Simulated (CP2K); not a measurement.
# LiH at PBE/SZV: moving one setting at a time, part 2 of 2

Which settings matter? One reference run, then one change at a time; some changes are unwise on purpose.

CP2K 2026.2. The steps go on from the part before.

## 5. Change: EPS_SCF = 1e-4

Contents of run.inp:

```
&GLOBAL
 PROJECT run
 RUN_TYPE ENERGY_FORCE
 PRINT_LEVEL LOW
&END GLOBAL
&FORCE_EVAL
 METHOD QS
 STRESS_TENSOR ANALYTICAL
 &DFT
  BASIS_SET_FILE_NAME BASIS_MOLOPT
  POTENTIAL_FILE_NAME GTH_POTENTIALS
  &QS
   EXTRAPOLATION USE_GUESS
  &END QS
  &MGRID
   CUTOFF 500
   REL_CUTOFF 50
  &END MGRID
  &XC
   &XC_FUNCTIONAL PBE
   &END XC_FUNCTIONAL
  &END XC
  &KPOINTS
   SCHEME MONKHORST-PACK 5 5 5
   SYMMETRY F
   FULL_GRID F
  &END KPOINTS
  &SCF
   ADDED_MOS 8
   EPS_SCF 1e-4
   MAX_SCF 80
   &DIAGONALIZATION
   &END DIAGONALIZATION
   &MIXING
    METHOD BROYDEN_MIXING
    ALPHA 0.3
   &END MIXING
   &SMEAR
    METHOD FERMI_DIRAC
    ELECTRONIC_TEMPERATURE [K] 232
   &END SMEAR
   &PRINT
    &ITERATION_INFO
    &END ITERATION_INFO
   &END PRINT
  &END SCF
  &PRINT
   &BAND_STRUCTURE
    FILE_NAME bands.bs
    ADDED_MOS 6
    &KPOINT_SET
     UNITS B_VECTOR
     SPECIAL_POINT 0.00000000 0.00000000 0.00000000
     NPOINTS 0
    &END KPOINT_SET
    &KPOINT_SET
     UNITS B_VECTOR
     SPECIAL_POINT 0.50000000 0.00000000 0.50000000
     NPOINTS 0
    &END KPOINT_SET
    &KPOINT_SET
     UNITS B_VECTOR
     SPECIAL_POINT 0.62500000 0.25000000 0.62500000
     NPOINTS 0
    &END KPOINT_SET
    &KPOINT_SET
     UNITS B_VECTOR
     SPECIAL_POINT 0.37500000 0.37500000 0.75000000
     NPOINTS 0
    &END KPOINT_SET
    &KPOINT_SET
     UNITS B_VECTOR
     SPECIAL_POINT 0.50000000 0.50000000 0.50000000
     NPOINTS 0
    &END KPOINT_SET
    &KPOINT_SET
     UNITS B_VECTOR
     SPECIAL_POINT 0.50000000 0.25000000 0.75000000
     NPOINTS 0
    &END KPOINT_SET
    &KPOINT_SET
     UNITS B_VECTOR
     SPECIAL_POINT 0.00000000 0.50000000 0.50000000
     NPOINTS 0
    &END KPOINT_SET
   &END BAND_STRUCTURE
  &END PRINT
 &END DFT
 &SUBSYS
  &CELL
   A 2.82626718 0.00000000 0.00000000
   B 1.41313359 2.44761918 0.00000000
   C 1.41313359 0.81587306 2.30763749
  &END CELL
  &COORD
   SCALED
   Li 0.00000000 -0.00000000 -0.00000000
   H 0.50000000 0.50000000 0.50000000
  &END COORD
  &KIND Li
   BASIS_SET SZV-MOLOPT-SR-GTH
   POTENTIAL GTH-PBE
  &END KIND
  &KIND H
   BASIS_SET SZV-MOLOPT-SR-GTH
   POTENTIAL GTH-PBE
  &END KIND
 &END SUBSYS
 &PRINT
  &STRESS_TENSOR
  &END STRESS_TENSOR
  &FORCES
  &END FORCES
 &END PRINT
&END FORCE_EVAL
```

The run is started by

```console
> cp2k.psmp -i run.inp
```

The program printed, shortened:

```text
[...]
 CP2K| version string:                                       CP2K version 2026.2
[...]
                             - Atoms:                                          2
[...]
                             - Spherical basis functions:                      3
[...]
 Number of electrons:                                                          4
[...]
     1 NoMix/Diag. 0.30E+00    0.5     2.04890020        -8.0536263157 -8.05E+00
[...]
     6 Broy./Diag. 0.30E+00    0.7     0.00000626        -7.9935999667 -1.27E-04
  *** SCF run converged in     6 steps ***
[...]
  Overlap energy of the core charge distribution:               0.00000000000000
  Self energy of the core charge distribution:                 -7.75760677378165
  Core Hamiltonian energy:                                      1.07847537065433
  Hartree energy:                                               0.95655019787392
  Exchange-correlation energy:                                 -2.27101876144335
  Electronic entropic energy:                                  -0.00000000000000
  Fermi energy:                                                 0.15514647311314
  Total energy:                                                -7.99359996669675
  Total energy (extrapolated to T->0):                         -7.99359996669675
[...]
 ENERGY| Total FORCE_EVAL ( QS ) energy [hartree]             -7.993540632421223
 FORCES| Atomic forces [hartree/bohr]
 FORCES|   Atom     x               y               z               |f|
 FORCES|      1  2.27088058E-16  5.21018377E-17 -1.64708427E-16   2.85328677E-16
 FORCES|      2 -4.33772263E-16  1.15356693E-15  8.39863892E-16   1.49139076E-15
 FORCES| Sum    -2.06684204E-16  1.20566877E-15  6.75155465E-16
 FORCES| Total atomic force                                       1.39720809E-15
 STRESS| Analytical stress tensor [bar]
 STRESS|                        x                   y                   z
 STRESS|      x       -5.31067416092E+03  -5.13221172742E-01  -3.62902164925E-01
 STRESS|      y       -5.13221172742E-01  -5.31008388440E+03  -2.09293041995E-01
 STRESS|      z       -3.62902164925E-01  -2.09293041995E-01  -5.30993372289E+03
 STRESS| 1/3 Trace                                            -5.31023058940E+03
 STRESS| Determinant                                          -1.49740793869E+11
[...]
```

Run time: 6.4 s. Hardware: 2 threads of Arm Neoverse V2, shared host; peak memory 0.18 GiB.

Against the reference run the gap moves by 0.00 eV and the energy by 0.0 meV/atom.

## 6. Change: KPOINTS = 7x7x7

Changes to run.inp since step 5:

```diff
@@ -23,3 +23,3 @@
   &KPOINTS
-   SCHEME MONKHORST-PACK 5 5 5
+   SCHEME MONKHORST-PACK 7 7 7
    SYMMETRY F
@@ -29,3 +29,3 @@
    ADDED_MOS 8
-   EPS_SCF 1e-4
+   EPS_SCF 1e-6
    MAX_SCF 80
```

The run is started by

```console
> cp2k.psmp -i run.inp
```

The program printed, shortened:

```text
[...]
 CP2K| version string:                                       CP2K version 2026.2
[...]
                             - Atoms:                                          2
[...]
                             - Spherical basis functions:                      3
[...]
 Number of electrons:                                                          4
[...]
     1 NoMix/Diag. 0.30E+00    0.9     0.25559020        -8.0536263157 -8.05E+00
[...]
     8 Broy./Diag. 0.30E+00    1.1     0.00000048        -7.9932639582 -3.23E-06
  *** SCF run converged in     8 steps ***
[...]
  Overlap energy of the core charge distribution:               0.00000000000000
  Self energy of the core charge distribution:                 -7.75760677378165
  Core Hamiltonian energy:                                      1.08203113418598
  Hartree energy:                                               0.95472882198575
  Exchange-correlation energy:                                 -2.27241714063188
  Electronic entropic energy:                                  -0.00000000000000
  Fermi energy:                                                 0.15590119104311
  Total energy:                                                -7.99326395824180
  Total energy (extrapolated to T->0):                         -7.99326395824180
[...]
 ENERGY| Total FORCE_EVAL ( QS ) energy [hartree]             -7.993264500937046
 FORCES| Atomic forces [hartree/bohr]
 FORCES|   Atom     x               y               z               |f|
 FORCES|      1  3.43515582E-16  1.00964837E-16 -8.10627929E-17   3.67107654E-16
 FORCES|      2  1.90459600E-16  1.73543866E-15  1.54515782E-15   2.33142337E-15
 FORCES| Sum     5.33975183E-16  1.83640350E-15  1.46409503E-15
 FORCES| Total atomic force                                       2.40854345E-15
 STRESS| Analytical stress tensor [bar]
 STRESS|                        x                   y                   z
 STRESS|      x        9.00156649087E+02  -4.98321805412E-01  -3.52366721917E-01
 STRESS|      y       -4.98321805412E-01   9.00730212397E+02  -2.03030946877E-01
 STRESS|      z       -3.52366721917E-01  -2.03030946877E-01   9.00875752707E+02
 STRESS| 1/3 Trace                                             9.00587538064E+02
 STRESS| Determinant                                           7.30428146824E+08
[...]
```

Wall time 11 s (2 threads of Arm Neoverse V2, shared host); peak memory 0.19 GiB.

Against the reference run the gap moves by -0.03 eV and the energy by +3.8 meV/atom.

## 7. Change: REL_CUTOFF = 80

Changes to run.inp since step 6:

```diff
@@ -16,3 +16,3 @@
    CUTOFF 500
-   REL_CUTOFF 50
+   REL_CUTOFF 80
   &END MGRID
@@ -23,3 +23,3 @@
   &KPOINTS
-   SCHEME MONKHORST-PACK 7 7 7
+   SCHEME MONKHORST-PACK 5 5 5
    SYMMETRY F
```

The run is started by

```console
> cp2k.psmp -i run.inp
```

The program printed, shortened:

```text
[...]
 CP2K| version string:                                       CP2K version 2026.2
[...]
                             - Atoms:                                          2
[...]
                             - Spherical basis functions:                      3
[...]
 Number of electrons:                                                          4
[...]
     1 NoMix/Diag. 0.30E+00    0.6     2.04890020        -8.0536263158 -8.05E+00
[...]
     8 Broy./Diag. 0.30E+00    0.9     0.00000055        -7.9935401572 -3.84E-06
  *** SCF run converged in     8 steps ***
[...]
  Overlap energy of the core charge distribution:               0.00000000000000
  Self energy of the core charge distribution:                 -7.75760677378165
  Core Hamiltonian energy:                                      1.07847269181666
  Hartree energy:                                               0.95657552244380
  Exchange-correlation energy:                                 -2.27098159772203
  Electronic entropic energy:                                  -0.00000000000000
  Fermi energy:                                                 0.15512792654719
  Total energy:                                                -7.99354015724321
  Total energy (extrapolated to T->0):                         -7.99354015724321
[...]
 ENERGY| Total FORCE_EVAL ( QS ) energy [hartree]             -7.993540632513158
 FORCES| Atomic forces [hartree/bohr]
 FORCES|   Atom     x               y               z               |f|
 FORCES|      1  1.05381414E-15  1.00514981E-16 -4.72934193E-16   1.15943704E-15
 FORCES|      2 -6.63440272E-16  1.32341999E-15  4.09658227E-16   1.53603819E-15
 FORCES| Sum     3.90373867E-16  1.42393497E-15 -6.32759660E-17
 FORCES| Total atomic force                                       1.47783166E-15
 STRESS| Analytical stress tensor [bar]
 STRESS|                        x                   y                   z
 STRESS|      x       -5.32037265825E+03  -5.14603262464E-01  -3.63879450526E-01
 STRESS|      y       -5.14603262464E-01  -5.31978078572E+03  -2.09857305881E-01
 STRESS|      z       -3.63879450526E-01  -2.09857305881E-01  -5.31963022510E+03
 STRESS| 1/3 Trace                                            -5.31992788969E+03
 STRESS| Determinant                                          -1.50562642232E+11
[...]
```

Wall time 9.6 s (2 threads of Arm Neoverse V2, shared host); peak memory 0.19 GiB.

Against the reference run the gap moves by 0.00 eV and the energy by 0.0 meV/atom.

## 8. Change: MAX_SCF = 2

Changes to run.inp since step 7:

```diff
@@ -16,3 +16,3 @@
    CUTOFF 500
-   REL_CUTOFF 80
+   REL_CUTOFF 50
   &END MGRID
@@ -30,3 +30,3 @@
    EPS_SCF 1e-6
-   MAX_SCF 80
+   MAX_SCF 2
    &DIAGONALIZATION
```

The run is started by

```console
> cp2k.psmp -i run.inp
```

The program printed:

```text
[... start of the log left out ...]
 * /| |                                                                        *
 *******************************************************************************

 ===== Routine Calling Stack =====

            4 scf_env_do_scf
            3 qs_energies
            2 qs_forces
            1 CP2K

Program received signal SIGABRT: Process abort signal.

Backtrace for this error:
#0  0x40d3357bf957 in ???
#1  0x40d356074cac in __pthread_kill_implementation
#2  0x40d35601bfb7 in raise
#3  0x40d356005d37 in abort
#4  0x40d335e92d83 in ???
#5  0x40d335e94297 in ???
#6  0x40d336d699ab in ???
#7  0x40d336d73c7b in ???
#8  0x40d336be555b in ???
#9  0x40d335a74d13 in ???
#10  0x40d33586a0cf in ???
#11  0x40d33614745f in ???
#12  0x40d336149d0b in ???
#13  0x40d335860db3 in ???
#14  0x40d33585ef13 in ???
#15  0x40d356006573 in __libc_start_call_main
#16  0x40d356006657 in __libc_start_main_impl
#17  0x40d33585f06f in ???
#18  0xffffffffffffffff in ???
```

Wall time 2.7 s (2 threads of Arm Neoverse V2, shared host); peak memory 0.18 GiB.

The run did not converge: «SCF run NOT converged».

## 9. What moved

What follows sums up all 2 parts.

| change | ends | gap (eV) | energy (meV/atom) | pressure (GPa) | time |
| --- | --- | --- | --- | --- | --- |
| none | converged | 2.23 | 0 | -0.5 | 7.9 s |
| XC_FUNCTIONAL = OLYP | converged | +0.32 | – | +1.1 | 8 s |
| ALPHA = 0.05 | converged | 0.00 | 0.0 | 0.0 | 8.9 s |
| EPS_SCF = 1e-4 | converged | 0.00 | 0.0 | 0.0 | 6.4 s |
| KPOINTS = 7x7x7 | converged | -0.03 | +3.8 | +0.6 | 11 s |
| REL_CUTOFF = 80 | converged | 0.00 | 0.0 | 0.0 | 9.6 s |
| MAX_SCF = 2 | not converged | – | – | – | 2.7 s |

The first row holds values, the others changes from it. Keys are the program's: temperature in eV (tblite) or K (CP2K), cutoffs in Ry, CUTOFP in Å. Among the numerical settings, KPOINTS = 7x7x7 moves the energy most (+3.8 meV/atom). 1 of the 6 changes gave no result. The changed runs test settings; they are no properties of the crystal.
